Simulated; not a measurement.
# ZrS3: how settings move the results, part 3 of 3

Aim, for ZrS3: test the plane-wave cutoff.

DFT PBE, scalar-relativistic, plane waves, PAW. The steps go on from the part before.

## 11. Plane-wave cutoff: 600 eV

The input, input.yaml:

```yaml
crystal:
  lattice:
    - [5.1784842734, 0.0, 0.0]
    - [0.0, 3.65162466, 0.0]
    - [-1.1882176588, 0.0, 9.120816197]
  atoms:
    - { symbol: Zr, position: [0.28475845, 0.75, 0.65178673] }
    - { symbol: Zr, position: [0.71524155, 0.25, 0.34821327] }
    - { symbol: S, position: [0.87426438, 0.75, 0.17590559] }
    - { symbol: S, position: [0.12573562, 0.25, 0.82409441] }
    - { symbol: S, position: [0.23786358, 0.25, 0.44720625] }
    - { symbol: S, position: [0.76213642, 0.75, 0.55279375] }
    - { symbol: S, position: [0.52338434, 0.25, 0.82381262] }
    - { symbol: S, position: [0.47661566, 0.75, 0.17618738] }
basis:
  ecutwfc: 600
kpoints:
  mp_grid: { grid: [6, 8, 4] }
hamiltonian:
  xc: pbe
scf:
  occupations: { method: gaussian, width: 0.02 }
output:
  forces: true
  stress: true
  eigenvalues: true
```

Launch:

```sh
dft run input.yaml --threads 2 --pin off --max-ram 5120MiB --backend cpu --events-out ev --progress --plain --runs-dir out
```

Log:

```text
Warning: RAYON_NUM_THREADS=2 ignored (pool sized by the plan → 2); use --threads N
Engine: dft, x86_64-unknown-linux-gnu
Pseudopotentials: kind: paw
Pseudopotential: Zr, paw, valence charge 12, recommended cutoff 420 eV (normal), Zr.paw
Pseudopotential: S, paw, valence charge 6, recommended cutoff 420 eV (normal), S.paw
Functional definition: PBE
  parameter kappa = 0.804
  parameter beta = 0.06672455060314922
  exchange = pbe_x(kappa = kappa, mu = beta*pi^2/3)
  correlation = pbe_c(beta = beta)
Crystal: 8 atoms, lattice volume = 172.474 Å³
Basis set: ecut = 600 eV, 5769 PW (Γ), exchange–correlation on 90×60×150 points (8 copies of the dense FFT grid, shifted against one another)
Bands: 38, of which v1, the nominal top of the filled ones, is band 30 counted from 1 (29 counted from 0)
Symmetry: 4 space group operations
Space group: P21/m (ITA 11), of the structure as read, at distance tolerance 5.6e-5 Å
k-points: 70 of 192
Non-local potential: Zr, projectors of the file, l = 0: 3, l = 1: 2, l = 2: 2, l = 3: 2
Non-local potential: S, projectors of the file, l = 0: 2, l = 1: 2, l = 2: 2
PAW form: soft (Blöchl's): semilocal exchange-correlation on the pseudo side does not see the compensation charge
PAW one-centre angular grid: Zr, 590 points (default); XC on 64 Gauss nodes
PAW one-centre angular grid: S, 110 points (default); XC on 64 Gauss nodes
Initial density: superposition of atomic densities (neutral atoms: chi_scale 0, normalization atom), corrected by the library's trained network
Initial wavefunctions: pseudopotential atomic-orbital guess
Functional: x = pbe(κ = 0.804, μ = 0.2195149727645171), c = pbe(β = 0.06672455060314922)
SCF iter   1: F=—  HF=-13789.879431 eV  |F-HF|=—  |Δ(HF+E_count)|=         —  Δρ=4.66e-3  dr2=8.89e-2  ethr=1.77e-3  ⟨swp⟩=6.2  Hψ=11627  notcnv=0
preconditioner: auto → Resta (q_TF=auto, 2.288 Å⁻¹)  ε∞=6.0  [insulator: Δε(μ)=1.148 eV  Ē_g=8.407 eV  σ=0.020 eV  W_gap=1.00  n_scr=40 (ndim 8)  ℏωp=18.8 eV  f_vac=0.023  D(μ)=0.00/eV (n_scr^D=0)  ε∞_Penn≈6.0]
SCF iter   2: F=—  HF=-13789.870468 eV  |F-HF|=—  |Δ(HF+E_count)|=   8.96e-3  Δρ=2.28e-3  dr2=1.02e-2  ethr=1.48e-4  ⟨swp⟩=2.4  Hψ=3635  notcnv=0  defer=179
SCF iter   3: F=—  HF=-13789.872203 eV  |F-HF|=—  |Δ(HF+E_count)|=   1.74e-3  Δρ=9.03e-4  dr2=1.72e-3  ethr=1.69e-5  ⟨swp⟩=2.6  Hψ=4309  notcnv=0  defer=109
automatic band count: iteration 3 solves 37 bands in place of 38: the levels show a gap, and the empty bands left out lie too high to hold charge; the band table lists the bands solved (type scf.n_extra_bands for more)
SCF iter   4: F=—  HF=-13789.872672 eV  |F-HF|=—  |Δ(HF+E_count)|=   4.69e-4  Δρ=1.99e-4  dr2=1.20e-4  ethr=2.87e-6  ⟨swp⟩=2.1  Hψ=3656  notcnv=0  defer=109
SCF iter   5: F=—  HF=-13789.872709 eV  |F-HF|=—  |Δ(HF+E_count)|=   3.75e-5  Δρ=7.78e-5  dr2=1.25e-5  ethr=1.99e-7  ⟨swp⟩=2.1  Hψ=3714  notcnv=0  defer=109
SCF iter   6: F=—  HF=-13789.872662 eV  |F-HF|=—  |Δ(HF+E_count)|=   4.78e-5  Δρ=1.91e-5  dr2=9.04e-7  ethr=2.09e-8  ⟨swp⟩=2.0  Hψ=3881  notcnv=0  defer=109
SCF iter   7: F=-13789.872663 eV  HF=-13789.872663 eV  |F-HF|=7.31e-8  |Δ(HF+E_count)|=   1.23e-6  Δρ=4.67e-6  dr2=6.07e-8  ethr=1.67e-10  ⟨swp⟩=10.1  Hψ=12833  notcnv=0
SCF 1 converged in 7 iterations: F = -13789.872663 eV  dr2 = 6.07e-8
SCF converged after 7 iterations
Free energy (F): -13789.872663 eV
Harris-Foulkes:  -13789.872663 eV  (|F-HF|=7.31e-8)
Internal energy: -13789.872663 eV  (E = F + TS)
E sigma→0 (E₀):  -13789.872663 eV
Fermi energy:    7.537682 eV
--- Per-component energies (eV) ---
  E_band       = -324.457596
  E_kinetic    = 1308.633359
  E_local      = -3161.147900  (includes V_loc(G=0)·N_el)
  E_nonlocal   = 327.816472
  E_hartree    = 1149.272178
  E_xc         = -908.463909
  E_vxc        = -909.656450  (∫ρ·V_xc dr)
  E_paw        = -9508.461851  (= ΣΔE_a)
  E_vpaw       = -188.642251  (= ΣTr[D̂ρ^β])
  E_aug_tail   = 0.000008  (compensation charges beyond the density's cutoff)
  E_ewald      = -2997.521021
  E_smearing   = -0.000000  (= −TS)
  E_closure    = 0.000000  (closes the sum)
  Σ components = -13789.872663   (vs F -13789.872663, Δ=0.00e0)
--- Forces (eV/Å), atoms counted from 1 ---
  atom   1  Zr    -0.00257311     0.00000000    -0.05179978
  atom   2  Zr     0.00257311     0.00000000     0.05179978
  atom   3  S      0.36561605     0.00000000     0.01612276
  atom   4  S     -0.36561605     0.00000000    -0.01612276
  atom   5  S      0.00032759     0.00000000    -0.06663729
  atom   6  S     -0.00032759     0.00000000     0.06663729
  atom   7  S      0.36348570     0.00000000    -0.02816104
  atom   8  S     -0.36348570     0.00000000     0.02816104
  max |Σ_I F_I| component: 0.00e0 eV/Å
--- Stress (GPa, compression-positive) ---
        1.685185       0.000000       0.032795
        0.000000       0.382037       0.000000
        0.032796       0.000000       0.837905
  P = ⅓ Tr σ = 0.9684 GPa (9.684 kbar)
--- Band table (eV; the first three rows and the last of 70) ---
  k-point 0: bands = ["-41.6471", "-41.6441", "-19.8119", "-19.7711", "-19.6600", "-19.6497", "-19.5881", "-19.5606", "-7.9722", "-7.7454", "-5.3238", "-4.2295", "-2.9939", "-2.9705", "1.4081", "1.6864", "2.5053", "2.7440", "2.8110", "3.4789", "3.6234", "4.7126", "5.0819", "5.9999", "6.5244", "6.5308", "6.5808", "6.6514", "6.8485", "6.9529", "8.1946", "8.5785", "10.3423", "10.4272", "10.7305", "10.9879", "11.1035"]
  k-point 1: bands = ["-41.6471", "-41.6441", "-19.8118", "-19.7711", "-19.6600", "-19.6497", "-19.5881", "-19.5606", "-7.9448", "-7.7777", "-5.3158", "-4.2295", "-2.9956", "-2.9687", "1.4591", "1.6956", "2.0946", "2.8073", "3.1684", "3.4906", "3.6056", "4.7781", "5.1026", "5.8356", "6.4438", "6.5294", "6.6455", "6.6711", "6.8243", "6.9377", "8.1453", "8.6380", "10.3331", "10.4370", "10.6807", "10.9943", "11.0916"]
  k-point 2: bands = ["-41.6471", "-41.6441", "-19.8117", "-19.7712", "-19.6600", "-19.6497", "-19.5881", "-19.5606", "-7.8973", "-7.8299", "-5.3079", "-4.2296", "-2.9971", "-2.9672", "1.5664", "1.6946", "1.8262", "2.8075", "3.4006", "3.5071", "3.5829", "4.9003", "5.1237", "5.6043", "6.4277", "6.5359", "6.6375", "6.6951", "6.8004", "6.9277", "8.1129", "8.6812", "10.3227", "10.4467", "10.6490", "10.9853", "11.0672"]
  k-point 69: bands = ["-41.6347", "-41.6347", "-19.8722", "-19.8722", "-19.7418", "-19.7418", "-19.5587", "-19.5587", "-7.4340", "-7.4340", "-4.4201", "-4.4201", "-3.5060", "-3.5060", "2.0543", "2.0543", "3.3093", "3.3093", "3.7509", "3.7509", "3.9124", "3.9124", "4.1239", "4.1239", "5.1696", "5.1696", "5.5288", "5.5288", "6.0310", "6.0310", "8.9713", "8.9713", "10.2676", "10.2676", "10.4482", "10.4482", "11.1345"]
```

Wall time 23 s (2 threads of Intel Xeon at 2.70GHz, shared host); peak memory 0.91 GiB.

Read-out: -1723.7341 eV/atom at zero smearing, pressure 0.97 GPa, largest force 0.366 eV/Å and a gap of 1.15 eV on the mesh.

## 12. Plane-wave cutoff: 700 eV

Edit input.yaml of step 11 so:

```diff
@@ -15,3 +15,3 @@
 basis:
-  ecutwfc: 600
+  ecutwfc: 700
 kpoints:
```

Launch:

```sh
dft run input.yaml --threads 2 --pin off --max-ram 5120MiB --backend cpu --events-out ev --progress --plain --runs-dir out
```

Log, cut to the lines that bear on the results:

```text
[...]
SCF converged after 7 iterations
Free energy (F): -13789.872843 eV
[...]
E sigma→0 (E₀):  -13789.872843 eV
Fermi energy:    7.537673 eV
[...]
--- Forces (eV/Å), atoms counted from 1 ---
  atom   1  Zr    -0.00257152     0.00000000    -0.05178714
  atom   2  Zr     0.00257152     0.00000000     0.05178714
  atom   3  S      0.36553166     0.00000000     0.01613993
  atom   4  S     -0.36553166     0.00000000    -0.01613993
  atom   5  S      0.00032738     0.00000000    -0.06662952
  atom   6  S     -0.00032738     0.00000000     0.06662952
  atom   7  S      0.36340141     0.00000000    -0.02818038
  atom   8  S     -0.36340141     0.00000000     0.02818038
[...]
--- Stress (GPa, compression-positive) ---
        1.684837       0.000000       0.032795
        0.000000       0.381841       0.000000
        0.032795       0.000000       0.837729
  P = ⅓ Tr σ = 0.9681 GPa (9.681 kbar)
--- Band table (eV; the first three rows and the last of 70) ---
[...]
```

Run time: 30 s. Hardware: 2 threads of Intel Xeon at 2.70GHz, shared host; peak memory 1 GiB.

This run gives -1723.7341 eV/atom at zero smearing, pressure 0.97 GPa, largest force 0.366 eV/Å and a gap of 1.15 eV on the mesh.

## 13. Plane-wave cutoff set to 850 eV

Edit input.yaml of step 12 so:

```diff
@@ -15,3 +15,3 @@
 basis:
-  ecutwfc: 700
+  ecutwfc: 850
 kpoints:
```

Launch:

```sh
dft run input.yaml --threads 2 --pin off --max-ram 5120MiB --backend cpu --events-out ev --progress --plain --runs-dir out
```

Log:

```text
Warning: RAYON_NUM_THREADS=2 ignored (pool sized by the plan → 2); use --threads N
[... 9 set-up lines as earlier in the session ...]
Crystal: 8 atoms, lattice volume = 172.474 Å³
Basis set: ecut = 850 eV, 9671 PW (Γ), exchange–correlation on 100×72×180 points (8 copies of the dense FFT grid, shifted against one another)
Bands: 38, of which v1, the nominal top of the filled ones, is band 30 counted from 1 (29 counted from 0)
[... 2 set-up lines as earlier in the session ...]
k-points: 70 of 192
[... 8 set-up lines as earlier in the session ...]
SCF iter   1: F=—  HF=-13789.880235 eV  |F-HF|=—  |Δ(HF+E_count)|=         —  Δρ=4.67e-3  dr2=8.89e-2  ethr=1.77e-3  ⟨swp⟩=6.2  Hψ=11633  notcnv=0
preconditioner: auto → Resta (q_TF=auto, 2.288 Å⁻¹)  ε∞=6.0  [insulator: Δε(μ)=1.148 eV  Ē_g=8.407 eV  σ=0.020 eV  W_gap=1.00  n_scr=40 (ndim 8)  ℏωp=18.8 eV  f_vac=0.022  D(μ)=0.00/eV (n_scr^D=0)  ε∞_Penn≈6.0]
SCF iter   2: F=—  HF=-13789.870981 eV  |F-HF|=—  |Δ(HF+E_count)|=   9.25e-3  Δρ=2.28e-3  dr2=1.02e-2  ethr=1.48e-4  ⟨swp⟩=2.4  Hψ=3643  notcnv=0  defer=179
SCF iter   3: F=—  HF=-13789.872617 eV  |F-HF|=—  |Δ(HF+E_count)|=   1.64e-3  Δρ=9.04e-4  dr2=1.71e-3  ethr=1.70e-5  ⟨swp⟩=2.6  Hψ=4341  notcnv=0  defer=109
automatic band count: iteration 3 solves 37 bands in place of 38: the levels show a gap, and the empty bands left out lie too high to hold charge; the band table lists the bands solved (type scf.n_extra_bands for more)
SCF iter   4: F=—  HF=-13789.873081 eV  |F-HF|=—  |Δ(HF+E_count)|=   4.64e-4  Δρ=1.99e-4  dr2=1.20e-4  ethr=2.86e-6  ⟨swp⟩=2.1  Hψ=3655  notcnv=0  defer=109
SCF iter   5: F=—  HF=-13789.873115 eV  |F-HF|=—  |Δ(HF+E_count)|=   3.34e-5  Δρ=7.79e-5  dr2=1.25e-5  ethr=2.00e-7  ⟨swp⟩=2.1  Hψ=3800  notcnv=0  defer=109
SCF iter   6: F=—  HF=-13789.872988 eV  |F-HF|=—  |Δ(HF+E_count)|=   1.27e-4  Δρ=1.92e-5  dr2=9.21e-7  ethr=2.09e-8  ⟨swp⟩=2.0  Hψ=3881  notcnv=0  defer=109
SCF iter   7: F=-13789.872989 eV  HF=-13789.872989 eV  |F-HF|=7.32e-8  |Δ(HF+E_count)|=   1.23e-6  Δρ=4.71e-6  dr2=6.09e-8  ethr=1.67e-10  ⟨swp⟩=10.1  Hψ=12858  notcnv=0
SCF 1 converged in 7 iterations: F = -13789.872989 eV  dr2 = 6.09e-8
SCF converged after 7 iterations
Free energy (F): -13789.872989 eV
Harris-Foulkes:  -13789.872989 eV  (|F-HF|=7.32e-8)
Internal energy: -13789.872989 eV  (E = F + TS)
E sigma→0 (E₀):  -13789.872989 eV
Fermi energy:    7.537671 eV
--- Per-component energies (eV) ---
  E_band       = -324.457741
  E_kinetic    = 1308.631177
  E_local      = -3161.145961  (includes V_loc(G=0)·N_el)
  E_nonlocal   = 327.816017
  E_hartree    = 1149.271835
  E_xc         = -908.463969
  E_vxc        = -909.656106  (∫ρ·V_xc dr)
  E_paw        = -9508.461064  (= ΣΔE_a)
  E_vpaw       = -188.641326  (= ΣTr[D̂ρ^β])
  E_aug_tail   = -0.000003  (compensation charges beyond the density's cutoff)
  E_ewald      = -2997.521021
  E_smearing   = -0.000000  (= −TS)
  E_closure    = 0.000000  (closes the sum)
  Σ components = -13789.872989   (vs F -13789.872989, Δ=0.00e0)
--- Forces (eV/Å), atoms counted from 1 ---
  atom   1  Zr    -0.00257392     0.00000000    -0.05178605
  atom   2  Zr     0.00257392     0.00000000     0.05178605
  atom   3  S      0.36552891     0.00000000     0.01613452
  atom   4  S     -0.36552891     0.00000000    -0.01613452
  atom   5  S      0.00032732     0.00000000    -0.06663634
  atom   6  S     -0.00032732     0.00000000     0.06663634
  atom   7  S      0.36339743     0.00000000    -0.02818726
  atom   8  S     -0.36339743     0.00000000     0.02818726
  max |Σ_I F_I| component: 0.00e0 eV/Å
--- Stress (GPa, compression-positive) ---
        1.684790       0.000000       0.032796
        0.000000       0.381812       0.000000
        0.032796       0.000000       0.837682
  P = ⅓ Tr σ = 0.9681 GPa (9.681 kbar)
--- Band table (eV; the first three rows and the last of 70) ---
  k-point 0: bands = ["-41.6471", "-41.6441", "-19.8119", "-19.7711", "-19.6600", "-19.6497", "-19.5881", "-19.5606", "-7.9722", "-7.7454", "-5.3238", "-4.2295", "-2.9939", "-2.9705", "1.4081", "1.6864", "2.5053", "2.7440", "2.8110", "3.4789", "3.6234", "4.7126", "5.0819", "5.9998", "6.5244", "6.5308", "6.5808", "6.6513", "6.8485", "6.9529", "8.1945", "8.5785", "10.3423", "10.4272", "10.7305", "10.9879", "11.1035"]
  k-point 1: bands = ["-41.6471", "-41.6441", "-19.8118", "-19.7711", "-19.6600", "-19.6497", "-19.5881", "-19.5606", "-7.9448", "-7.7777", "-5.3158", "-4.2295", "-2.9956", "-2.9687", "1.4591", "1.6956", "2.0946", "2.8073", "3.1684", "3.4906", "3.6056", "4.7781", "5.1026", "5.8356", "6.4438", "6.5294", "6.6455", "6.6711", "6.8243", "6.9377", "8.1453", "8.6380", "10.3331", "10.4370", "10.6807", "10.9943", "11.0916"]
  k-point 2: bands = ["-41.6471", "-41.6441", "-19.8117", "-19.7712", "-19.6600", "-19.6497", "-19.5881", "-19.5606", "-7.8973", "-7.8299", "-5.3079", "-4.2296", "-2.9971", "-2.9672", "1.5664", "1.6946", "1.8262", "2.8075", "3.4006", "3.5071", "3.5829", "4.9003", "5.1237", "5.6043", "6.4277", "6.5358", "6.6375", "6.6951", "6.8004", "6.9277", "8.1129", "8.6812", "10.3227", "10.4467", "10.6490", "10.9853", "11.0672"]
  k-point 69: bands = ["-41.6347", "-41.6347", "-19.8722", "-19.8722", "-19.7418", "-19.7418", "-19.5587", "-19.5587", "-7.4340", "-7.4340", "-4.4201", "-4.4201", "-3.5060", "-3.5060", "2.0543", "2.0543", "3.3093", "3.3093", "3.7509", "3.7509", "3.9124", "3.9124", "4.1239", "4.1239", "5.1696", "5.1696", "5.5288", "5.5288", "6.0310", "6.0310", "8.9713", "8.9713", "10.2676", "10.2676", "10.4482", "10.4482", "11.1344"]
```

Run time: 47 s. Hardware: 2 threads of Intel Xeon at 2.70GHz, shared host; peak memory 1.3 GiB.

This run gives -1723.7341 eV/atom at zero smearing, pressure 0.97 GPa, largest force 0.366 eV/Å and a gap of 1.15 eV on the mesh.

## 14. What the plane-wave cutoff changes

Energies are per atom, extrapolated to zero smearing, and count from the run at 850 eV. Pressure is positive in compression and holds a correction for the finite cutoff (Pulay stress).

```csv
cutoff (eV),ΔE (meV/atom),pressure (GPa),largest change of a force component (eV/Å),gap on the mesh (eV),plane waves at Γ,SCF cycles,CPU time
150,2585,-1.04,0.361,1.068,719,8,6.2 s
200,575,2.16,0.123,1.163,1115,8,11 s
250,101,1.42,0.046,1.147,1547,8,14 s
300,15.4,1.04,0.011,1.151,2013,7,16 s
350,2.50,0.99,0.004,1.150,2563,7,20 s
380,0.96,0.98,0.002,1.150,2897,7,26 s
420,0.38,0.97,0.001,1.151,3389,7,34 s
460,0.21,0.97,0.000,1.151,3867,7,31 s
520,0.10,0.97,0.000,1.151,4643,7,36 s
600,0.04,0.97,0.000,1.151,5769,7,45 s
700,0.02,0.97,0.000,1.151,7245,7,58 s
850,0.00,0.97,0.000,1.151,9671,7,92 s
```

Times: CPU seconds on a shared machine, a rough guide.

## 15. Summary of results

What follows sums up all 3 parts.

| quantity | value |
| --- | --- |
| plane-wave cutoff: within 10 and 1 meV/atom of 850 eV from | 350 eV; 380 eV |

In the sweep of the plane-wave cutoff, 380 eV already comes within 1 meV/atom of the reference, and so do all later runs, at about 0.28 of the reference's time. That is measured against the best run here, which may itself be short of the limit. Much of this error cancels in differences between similar cells. Forces stay within 0.01 eV/Å of the reference from 350 eV on. The listed cell is far from this method's equilibrium (1.0 GPa, forces up to 0.37 eV/Å), so its values are not those of the relaxed crystal. 
